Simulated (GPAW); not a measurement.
Runs of GPAW 26.7.0 on TaB2Mo. It takes space group Amm2 (No. 38, orthorhombic). Conventional cell: a = 3.122 Å, b = 3.223 Å, c = 8.569 Å, α = 90.00°, β = 90.00°, γ = 90.00°. Around Ta (site symmetry mm2) lie 7 B at 2.37 to 2.52 Å. Around Mo (site symmetry mm2) lie 7 B at 2.36 to 2.55 Å. Around B (site symmetry mm2) lie 2 B at 1.86 Å. B (site symmetry mm2) has 2 B at 1.86 Å as nearest neighbours. The cell comes from a database or a generator and needn't be the stable form of this composition.

| task | level | potentials or basis | k mesh | band path | band points | pressure (GPa) | largest force (eV/Å) |
| --- | --- | --- | --- | --- | --- | --- | --- |
| band structure | LDA | the program's PAW data sets (release 1.2.1) made for this functional, pw | 6 × 6 × 6 | GXSRAZGYX1A1TY,ZT | 100 | (a) | 0.04 |
| single point | PBEsol | PAW data sets generated in the run's folder for this functional, pw | 9 × 9 × 9 | - | - | -4.5 | 0.04 |
| band structure | PBEsol | PAW data sets generated in the run's folder for this functional, pw | 6 × 6 × 6 | GXSRAZGYX1A1TY,ZT | 100 | -4.5 | 0.09 |
| band structure | r2SCAN | GPAW PAW data sets (gpaw-data 1.2.1), pw | 6 × 6 × 6 | GXSRAZGYX1A1TY,ZT | 100 | 0.0 | 0.04 |

Alike in all rows: no spin polarisation; cell as given; cutoff (eV) 800; smearing fermi-dirac 0.05 eV.

Estimate the missing entries.

(a) -10.7.

Caveats: the PAW data sets were made with another functional, which shifts forces and pressure a little (some runs).

Not every run made on this cell is shown here.

Wall-clock times with 4 atoms in the input: LDA band structure, 3.9 min; PBEsol band structure, 3.9 min; PBEsol single point, 4.5 min; r2SCAN band structure, 11 min. They ran on one thread of Arm Neoverse V1. Each time covers all that its run computed. The hosts were shared with other jobs, which can slow a run.
